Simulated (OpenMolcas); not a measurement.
# Au⁵⁺ among point charges: CASSCF and CASPT2 levels and susceptibility

Aim: the splitting of the states of Au⁵⁺ in the field of 3 point charges, its lowest levels with spin-orbit coupling and its magnetic susceptibility.

Program: OpenMolcas 26.06. Level of theory: state-averaged CASSCF and CASPT2, spin-orbit coupling by RASSI with atomic mean-field integrals. These are calculated values, not measurements, unless marked.

**1. The system**

| Quantity | Value |
| --- | --- |
| Species | Au⁵⁺ (gold, Z = 79, 74 electrons) |
| Basis | ANO-RCC-VDZP [7s6p4d2f], 59 functions |
| Scalar Hamiltonian | DKH2, point nucleus |
| Inactive shells | 1s 2s 2p 3s 3p 3d 4s 4p 4d 4f 5s 5p |
| Active space | 6 electrons in 5 orbitals (5d) |
| Some configurations of this space | 5d6 |
| Orbitals | optimised for each spin and parity, averaged over all roots |

The outer shells:

5d6
```
5d [↑↓][↑ ][↑ ][↑ ][↑ ]
```

The ion sits among 3 point charges of -2 e arranged as a planar triangle (D3h), 2.14 Å from the ion.

Each step is its own input file, run in one work folder so that later steps find the files of earlier ones. Labels, J, g values, rates, χT and fits are worked out afterwards by a script from the matrices that RASSI stores.

**2. Basis and integrals**

a.inp

```
&GATEWAY
Coord
1

Au 0.0 0.0 0.0
Basis=ANO-RCC-VDZP
Group=NoSym
NoMove
AngMom=0.0 0.0 0.0
AMFI
XField
3 Angstrom 0
2.140000 0.000000 0.000000 -2.000000
-1.070000 1.853294 0.000000 -2.000000
-1.070000 -1.853294 0.000000 -2.000000
&SEWARD
```

Run with:

```
$ OMP_NUM_THREADS=1 MOLCAS_MEM=1689 MOLCAS_PROJECT=a pymolcas a.inp > a.log
```

Output:

```text
Basis set label: AU.ANO-RCC...7S6P4D2F.

      Electronic valence basis set:
      ------------------
      Associated Effective Charge  79.000000 au
      Associated Actual Charge     79.000000 au
      Nuclear Model: Point charge

      Shell  nPrim  nBasis  Cartesian Spherical Contaminant
         s      24       7        X
         p      21       6        X
         d      15       4                 X
         f      11       2                 X
                  Relativistic Douglas-Kroll-Hess integrals:
                    - DKH order of Hamiltonian: 2
                    - DKH order of Properties : 0
                  Atomic mean-field integrals
```

**3. Reference wave functions, quintets, 5 roots**

a.inp

```
&RASSCF
FileOrb=start.orb
Symmetry=1
Spin=5
nActEl=6 0 0
Inactive=34
Ras2=5
CIRoot=5 5 1
SDav=5
CIMx=300
Iter=120 100
PrWF=0.3
OrbListing=Nothing
MaxOrb=0
>>> COPY $Project.JobIph JOB001
```

start.orb holds the contracted functions of the basis, ordered by shell, or the orbitals of the step before.

Output, cut to the lines that bear on the results:

```text
[...]
      Number of active orbitals                  5
[...]
      Spin quantum number                      2.0
[...]
      Active orbitals                            5
[...]
      Number of CSFs                             5
      Number of root(s) required                 5
[...]
      Convergence after  8 iterations
[...]
      Natural orbitals and occupation numbers for root  1
      sym 1:   1.000000   1.000000   2.000000   1.000000   1.000000
      Natural orbitals and occupation numbers for root  2
      sym 1:   1.000000   2.000000   1.000000   1.000000   1.000000
      Natural orbitals and occupation numbers for root  3
      sym 1:   1.000000   2.000000   1.000000   1.000000   1.000000
::    RASSCF root number  1 Total energy: -18995.10918197
::    RASSCF root number  2 Total energy: -18995.10002769
::    RASSCF root number  3 Total energy: -18995.10002769
::    RASSCF root number  4 Total energy: -18995.05954063
::    RASSCF root number  5 Total energy: -18995.05954063
```

**4. CASSCF: triplets, 45 roots**

a.inp

```
&RASSCF
FileOrb=start.orb
Symmetry=1
Spin=3
nActEl=6 0 0
Inactive=34
Ras2=5
CIRoot=45 45 1
SDav=45
CIMx=300
Iter=120 100
PrWF=0.3
OrbListing=Nothing
MaxOrb=0
>>> COPY $Project.JobIph JOB002
```

Output, cut to the lines that bear on the results:

```text
[...]
      Number of active orbitals                  5
[...]
      Spin quantum number                      1.0
[...]
      Active orbitals                            5
[...]
      Number of CSFs                            45
      Number of root(s) required                45
[...]
      Convergence after  7 iterations
[...]
      Natural orbitals and occupation numbers for root  1
      sym 1:   0.819183   1.344845   1.671944   1.344845   0.819183
      Natural orbitals and occupation numbers for root  2
      sym 1:   0.819458   1.343684   1.673716   1.343684   0.819458
      Natural orbitals and occupation numbers for root  3
      sym 1:   0.250000   1.822474   1.004111   1.822626   1.100790
::    RASSCF root number  1 Total energy: -18995.01148296
::    RASSCF root number  2 Total energy: -18995.01146106
::    RASSCF root number  3 Total energy: -18995.01045699
[...]
::    RASSCF root number 27 Total energy: -18994.95185812
::    RASSCF root number 28 Total energy: -18994.95185812
::    RASSCF root number 29 Total energy: -18994.94890315
::    RASSCF root number 30 Total energy: -18994.94890315
```

**5. Reference wave functions, singlets, 50 roots**

a.inp

```
&RASSCF
FileOrb=start.orb
Symmetry=1
Spin=1
nActEl=6 0 0
Inactive=34
Ras2=5
CIRoot=50 50 1
SDav=50
CIMx=300
Iter=120 100
PrWF=0.3
OrbListing=Nothing
MaxOrb=0
>>> COPY $Project.JobIph JOB003
```

Output, cut to the lines that bear on the results:

```text
[...]
      Number of active orbitals                  5
[...]
      Spin quantum number                      0.0
[...]
      Active orbitals                            5
[...]
      Number of CSFs                            50
      Number of root(s) required                50
[...]
      Convergence after  6 iterations
[...]
      Natural orbitals and occupation numbers for root  1
      sym 1:   0.999998   1.000003   1.999998   1.000003   0.999998
      Natural orbitals and occupation numbers for root  2
      sym 1:   1.000000   1.000000   2.000000   1.000000   1.000000
      Natural orbitals and occupation numbers for root  3
      sym 1:   0.845600   1.587242   1.360779   1.360779   0.845601
::    RASSCF root number  1 Total energy: -18994.96739856
::    RASSCF root number  2 Total energy: -18994.96739841
::    RASSCF root number  3 Total energy: -18994.95857850
[...]
::    RASSCF root number 27 Total energy: -18994.90386976
::    RASSCF root number 28 Total energy: -18994.90340257
::    RASSCF root number 29 Total energy: -18994.90340257
::    RASSCF root number 30 Total energy: -18994.87537888
```

**6. State interaction with spin-orbit coupling**

a.inp

```
&RASSI
NrOfJobIphs=3 5 45 50
1 2 3 4 5
1 2 3 4 5 6 7 8 9 10 11 12 13 14 15 16 17 18 19 20 21 22 23 24 25 26 27
28 29 30 31 32 33 34 35 36 37 38 39 40 41 42 43 44 45
1 2 3 4 5 6 7 8 9 10 11 12 13 14 15 16 17 18 19 20 21 22 23 24 25 26 27
28 29 30 31 32 33 34 35 36 37 38 39 40 41 42 43 44 45 46 47 48 49 50
IphNames
JOB001
JOB002
JOB003
EJob
SpinOrbit
DIPRint=1.0
SOCoupling=1000.0
Subsets=2
Property=9
'ANGMOM' 1 'ANGMOM' 2 'ANGMOM' 3 'MLTPL  1' 1 'MLTPL  1' 2 'MLTPL  1' 3
'AMFI' 1 'AMFI' 2 'AMFI' 3
SOProperty=3
'ANGMOM' 1 'ANGMOM' 2 'ANGMOM' 3
```

Run with:

```
$ OMP_NUM_THREADS=1 MOLCAS_MEM=1689 MOLCAS_PROJECT=a pymolcas a.inp > a.log
```

Output:

```text
SPIN-FREE ENERGIES:
  (Shifted by EMIN (a.u.) =     -18995.1091819721)

 SF State       Relative EMIN(au)   Rel lowest level(eV)    D:o, cm**(-1)      L_eff

     1             0.0000000000        0.0000000000              0.0000         2.0
     2             0.0091542807        0.2491006691           2009.1324         2.0
     3             0.0091542826        0.2491007204           2009.1328         2.0
     4             0.0496413412        1.3508097102          10895.0151         2.0
     5             0.0496413463        1.3508098486          10895.0162         2.0
     6             0.0976990112        2.6585255292          21442.4545         4.6
     7             0.0977209117        2.6591214725          21447.2611         4.6
     8             0.0987249869        2.6864437500          21667.6301         4.2
     9             0.0987249910        2.6864438621          21667.6310         4.2
    10             0.1016090522        2.7649231668          22300.6093         4.8
    11             0.1016090522        2.7649231668          22300.6093         4.8
    12             0.1026370197        2.7928955867          22526.2221         5.0
    13             0.1026370197        2.7928955867          22526.2221         5.0
    14             0.1081797057        2.9437197557          23742.7010         3.7
    15             0.1081797063        2.9437197724          23742.7012         3.7
    16             0.1129152062        3.0725792876          24782.0232         3.9
    17             0.1130579414        3.0764633111          24813.3500         4.0
    18             0.1130579420        3.0764633293          24813.3502         4.0
    19             0.1147185427        3.1216505751          25177.8099         3.7
    20             0.1147185427        3.1216505751          25177.8099         3.7
    21             0.1226646687        3.3378756790          26921.7829         2.0
    22             0.1226646687        3.3378756790          26921.7829         2.0
    23             0.1227773801        3.3409427109          26946.5202         3.3
    24             0.1263009778        3.4368246893          27719.8605         3.7
    25             0.1285156376        3.4970886522          28205.9222         3.1
    26             0.1286126713        3.4997290751          28227.2186         3.1
    27             0.1416418505        3.8542711028          31086.7929         2.7
    51             0.1417834138        3.8581232351          31117.8625         6.0
    52             0.1417835601        3.8581272178          31117.8946         6.0
    28             0.1493355346        4.0636269119          32775.3614         3.6
    29             0.1493355354        4.0636269343          32775.3616         3.6
    53             0.1506034698        4.0981291863          33053.6410         4.4
    54             0.1507099437        4.1010264888          33077.0093         6.0
    55             0.1507099437        4.1010264888          33077.0093         6.0
    56             0.1529497584        4.1619749531          33568.5919         4.5
    57             0.1529497590        4.1619749680          33568.5920         4.5
    58             0.1561969529        4.2503356152          34281.2687         4.7
    59             0.1561969535        4.2503356314          34281.2688         4.7
    30             0.1566731060        4.2632924018          34385.7722         4.3
    31             0.1566783202        4.2634342871          34386.9166         4.3
Eigenvalues of complex Hamiltonian:
   -----------------------------------
  (Shifted by EMIN (a.u.) =     -18995.1091819721)

 SO State       Relative EMIN(au)   Rel lowest level(eV)    D:o, cm**(-1)     J-value

     1            -0.0578448160        0.0000000000              0.0000         3.9
     2            -0.0561050233        0.0473421715            381.8404         3.8
     3            -0.0561050222        0.0473422017            381.8406         3.8
     4            -0.0507114939        0.1941075827           1565.5832         3.4
     5            -0.0507114935        0.1941075956           1565.5833         3.4
     6            -0.0401682830        0.4810029682           3879.5506         2.7
     7            -0.0401673894        0.4810272845           3879.7467         2.7
     8            -0.0184696693        1.0714523273           8641.8458         1.5
     9            -0.0184696689        1.0714523360           8641.8459         1.5
    10            -0.0154644472        1.1532285852           9301.4158         1.6
    11            -0.0154644472        1.1532285850           9301.4158         1.6
    12            -0.0088347621        1.3336315082          10756.4635         2.4
    13            -0.0088347619        1.3336315121          10756.4636         2.4
    14            -0.0063706662        1.4006829734          11297.2701         1.8
    15            -0.0036598435        1.4744482173          11892.2269         2.8
    16             0.0007488604        1.5944151606          12859.8255         1.8
    17             0.0007488606        1.5944151670          12859.8256         1.8
    18             0.0174412990        2.0486395560          16523.3924         1.6
    19             0.0174477399        2.0488148200          16524.8060         1.6
    20             0.0190037062        2.0911548213          16866.3011         2.2
    21             0.0190037103        2.0911549312          16866.3020         2.2
    22             0.0304328950        2.4021588916          19374.7181         2.0
    23             0.0304328956        2.4021589080          19374.7182         2.0
    24             0.0335113563        2.4859280922          20050.3623         2.7
    25             0.0392539211        2.6421912397          21310.7095         3.6
    26             0.0392539220        2.6421912649          21310.7097         3.6
    27             0.0412918443        2.6976459559          21757.9820         3.6
    28             0.0412918468        2.6976460229          21757.9825         3.6
    29             0.0423873565        2.7274563606          21998.4191         2.8
    30             0.0494066917        2.9184622035          23538.9851         1.5
    31             0.0513977049        2.9726404315          23975.9620         3.5
    32             0.0514146355        2.9731011374          23979.6779         3.5
    33             0.0588685991        3.1759338189          25615.6338         3.0
    34             0.0588685991        3.1759338193          25615.6338         3.0
    35             0.0656704860        3.3610225920          27108.4754         4.3
    36             0.0659536389        3.3687275731          27170.6203         3.2
    37             0.0659536389        3.3687275732          27170.6203         3.2
    38             0.0677531049        3.4176935383          27565.5574         2.0
    39             0.0677532099        3.4176963952          27565.5804         2.0
    40             0.0689573603        3.4504629972          27829.8609         4.7
    41             0.0689573612        3.4504630210          27829.8611         4.7
Weights of the five most important spin-orbit-free states for each spin-orbit state.

 SO State  Total energy (au)           Spin-free states, spin, and weights
 -------------------------------------------------------------------------------------------------------
    1        -0.057845       1 2.0  0.4900    2 2.0  0.1319    3 2.0  0.1319   16 1.0  0.0752   15 1.0  0.0401
    2        -0.056105       1 2.0  0.4218    2 2.0  0.3107   18 1.0  0.0580   15 1.0  0.0367   16 1.0  0.0306
    3        -0.056105       1 2.0  0.4218    3 2.0  0.3107   17 1.0  0.0580   14 1.0  0.0367   16 1.0  0.0306
    4        -0.050711       2 2.0  0.2479    3 2.0  0.2479    1 2.0  0.2349   19 1.0  0.0531    5 2.0  0.0401
    5        -0.050711       3 2.0  0.2479    2 2.0  0.2479    1 2.0  0.2349   20 1.0  0.0531    4 2.0  0.0401
    6        -0.040168       2 2.0  0.3294    3 2.0  0.3294    4 2.0  0.0656    5 2.0  0.0656   20 1.0  0.0460
    7        -0.040167       2 2.0  0.3294    3 2.0  0.3294    4 2.0  0.0656    5 2.0  0.0656   20 1.0  0.0459
    8        -0.018470       1 2.0  0.4993   21 1.0  0.1118   22 1.0  0.1118    2 2.0  0.0705    3 2.0  0.0705
    9        -0.018470       1 2.0  0.4993   22 1.0  0.1118   21 1.0  0.1118    2 2.0  0.0705    3 2.0  0.0705
   10        -0.015464       4 2.0  0.3654    5 2.0  0.3654   25 1.0  0.0869   26 1.0  0.0867   74 0.0  0.0255
   11        -0.015464       4 2.0  0.3654    5 2.0  0.3654   25 1.0  0.0869   26 1.0  0.0867   73 0.0  0.0255
   12        -0.008835       2 2.0  0.4250    3 2.0  0.2510    1 2.0  0.0680   21 1.0  0.0590   27 1.0  0.0533
```

These steps took 26 s in all on 1 thread of Arm Neoverse V1, shared host.

States without spin-orbit coupling:

| state | degeneracy | E (cm-1) | free-ion L (%) |
| --- | --- | --- | --- |
| 5A1 | 1 | 0 | D (100) |
| 5E | 2 | 2009 | D (100) |
| 5E | 2 | 10895 | D (100) |
| 3A1 | 1 | 21442 | H (62) |
| 3A2 | 1 | 21447 | H (63) |
| 3E | 2 | 21668 | G (41) |
| 3E | 2 | 22301 | H (79) |
| 3E | 2 | 22526 | H (100) |
| 3E | 2 | 23743 | G (39) |
| 3A2 | 1 | 24782 | F (49) |
| 3E | 2 | 24813 | H (48) |
| 3E | 2 | 25178 | F (55) |
| 3E | 2 | 26922 | P (76) |
| 3A2 | 1 | 26947 | P (46) |
| 3A1 | 1 | 27720 | G (82) |
| 3A2 | 1 | 28206 | F (94) |
| 3A1 | 1 | 28227 | F (94) |
| 3A2 | 1 | 31087 | P (48) |
| singlet | 2 | 31118 | I (100) |
| 3E | 2 | 32775 | F (35) |
| 1A1 | 1 | 33054 | G (75) |
| 1E | 2 | 33077 | I (100) |
| 1E | 2 | 33569 | G (70) |
| 1E | 2 | 34281 | G (46) |

With spin-orbit coupling:

```tsv
E (cm-1)	Degeneracy	Label	2S+1	g
0.0	1	A1	5	
381.8	2	E	5	0.00 0.00 3.07
1566	2	E	5	0.00 0.00 6.14
3880	1	A1	5	
3880	1	A2	5	
8642	2	E	5	0.00 0.00 6.79
9301	2	E	5	0.00 0.00 11.33
10756	2	E	5	0.00 0.00 4.32
11297	1	A1	5	
11892	1	A2	5	
12860	2	E	5	0.00 0.00 3.16
16523	1	A1	5	
16525	1	A2	5	
16866	2	E	5	0.00 0.00 4.52
19375	2	E	5	0.00 0.00 1.55
20050	1	A1	3	
21311	2	E	3	0.00 0.00 1.30
21758	2	E	3	0.00 0.00 3.48
21998	1	A1	3	
23539	1	A2	5	
23976	1	A2	3	
23980	1	A1	3	
25616	2	E	3	0.00 0.00 7.98
27108	1	A2	3
```

The table of states holds 24 of 65 computed; the rest, higher up, is left out. Labels of spin-orbit levels are those of the rotation subgroup (D3 for D3h). Principal g values are given for doublets only; a zero marks a field direction without first-order Zeeman splitting.

Powder χT (cm³ K/mol): 0.04 at 2 K, 0.09 at 5 K, 0.18 at 10 K, 0.37 at 20 K, 0.91 at 50 K, 1.81 at 100 K, 2.57 at 150 K, 3.12 at 200 K, 3.49 at 250 K, 3.75 at 300 K.

Orbitals of the lowest block (energies include the constant potential of the surroundings):

| shell | space | energy (hartree) | mean occupation | ⟨r²⟩ (bohr²) |
| --- | --- | --- | --- | --- |
| 1s | inactive | -2977.0527 | 2.000 | 0.000362 |
| 2s | inactive | -532.1737 | 2.000 | 0.00591 |
| 2p | inactive | -462.6874 | 6.000 | 0.00497 |
| 3s | inactive | -128.9694 | 2.000 | 0.0385 |
| 3p | inactive | -108.3396 | 6.000 | 0.0394 |
| 3d | inactive | -85.1253 | 10.000 | 0.0330 |
| 4s | inactive | -30.1918 | 2.000 | 0.187 |
| 4p | inactive | -23.2690 | 6.000 | 0.212 |
| 4d | inactive | -14.5520 | 10.000 | 0.242 |
| 4f | inactive | -4.8918 | 14.000 | 0.294 |
| 5s | inactive | -5.7188 | 2.000 | 0.979 |
| 5p | inactive | -3.7248 | 6.000 | 1.24 |
| 5d | RAS2 |  | 6.000 | 2.04 |

[end of part 1 of 2]
